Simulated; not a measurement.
**ThNF (R-3m): a single-point run**

Wanted: a converged single-point run for ThNF (R-3m), and a check of what comes out. The structure is shown as the input types it.

Method: DFT PBE, scalar-relativistic, plane waves, PAW.

### 1 The structure to begin with

It takes space group R-3m (No. 166, trigonal). Conventional cell: a = 4.015 Å, b = 4.015 Å, c = 20.500 Å, α = 90.00°, β = 90.00°, γ = 120.00°. F (site symmetry 3m) has 4 Th at 2.62 to 2.68 Å as nearest neighbours. N (site symmetry 3m) has 4 Th at 2.36 to 2.39 Å as nearest neighbours. Around Th (site symmetry 3m) lie 4 N at 2.36 to 2.39 Å and 4 F at 2.62 to 2.68 Å.

As a file:

```
CELL_PARAMETERS angstrom
2.00735 1.15894 6.83346
-2.00735 1.15894 6.83346
0.00000 -2.31789 6.83346
ATOMIC_POSITIONS crystal
F 0.13110 0.13110 0.13110
F 0.86890 0.86890 0.86890
N 0.62298 0.62298 0.62298
N 0.37702 0.37702 0.37702
Th 0.73802 0.73802 0.73802
Th 0.26198 0.26198 0.26198
```

### 2 Input and run

input.yaml

```yaml
crystal:
  lattice:
    - [2.007347877709, 1.158942837553, 6.833463339071]
    - [-2.007347877709, 1.158942837553, 6.833463339071]
    - [-2.442623083793e-35, -2.317885675106, 6.833463339071]
  atoms:
    - { symbol: F, position: [0.1310966904235, 0.1310966904235, 0.1310966904235], spin: 2.0 }
    - { symbol: F, position: [0.8689033095765, 0.8689033095765, 0.8689033095765] }
    - { symbol: "N", position: [0.6229828530141, 0.6229828530141, 0.6229828530141] }
    - { symbol: "N", position: [0.3770171469859, 0.3770171469859, 0.3770171469859] }
    - { symbol: Th, position: [0.7380219455458, 0.7380219455458, 0.7380219455458] }
    - { symbol: Th, position: [0.2619780544542, 0.2619780544542, 0.2619780544542] }
basis:
  ecutwfc: 420
  ecutrho_ratio: 4
kpoints:
  mp_grid: { grid: [6, 6, 6] }
hamiltonian:
  xc: pbe
scf:
  occupations: { method: gaussian, width: 0.05 }
  max_iter: 100
output:
  forces: true
  stress: true
```

The run is started by

```console
$ dft run input.yaml --threads 8 --pin off --max-ram 12288MiB --backend cpu --events-out ev --progress --plain --runs-dir out
```

Log:

```text
Error: inconsistent input (magnetization.spin_polarized): false but per-atom `spin:`, `per_species`, `initial_magnetization`, `magnetic_field`, or `spin_locking` is set
```

Wall time 0.02 s (8 threads of Arm Neoverse V1, shared host); peak memory 0.03 GiB.

### 3 Diagnosis

The run ended at the input check. The line that matters: «inconsistent input (magnetization.spin_polarized): false but per-atom `spin:`, `per_species`, `initial_magnetization`, `magnetic_field`, or `spin_locking` is set»

The atoms carry spins in the input while the run has one spin channel.

Fix: switch spin polarisation on, or remove the moments.

### 4 Summary of results

| quantity | value |
| --- | --- |
| ending | refused |
| cause | moments without spin polarisation |

In words: Nothing from this run should be quoted.
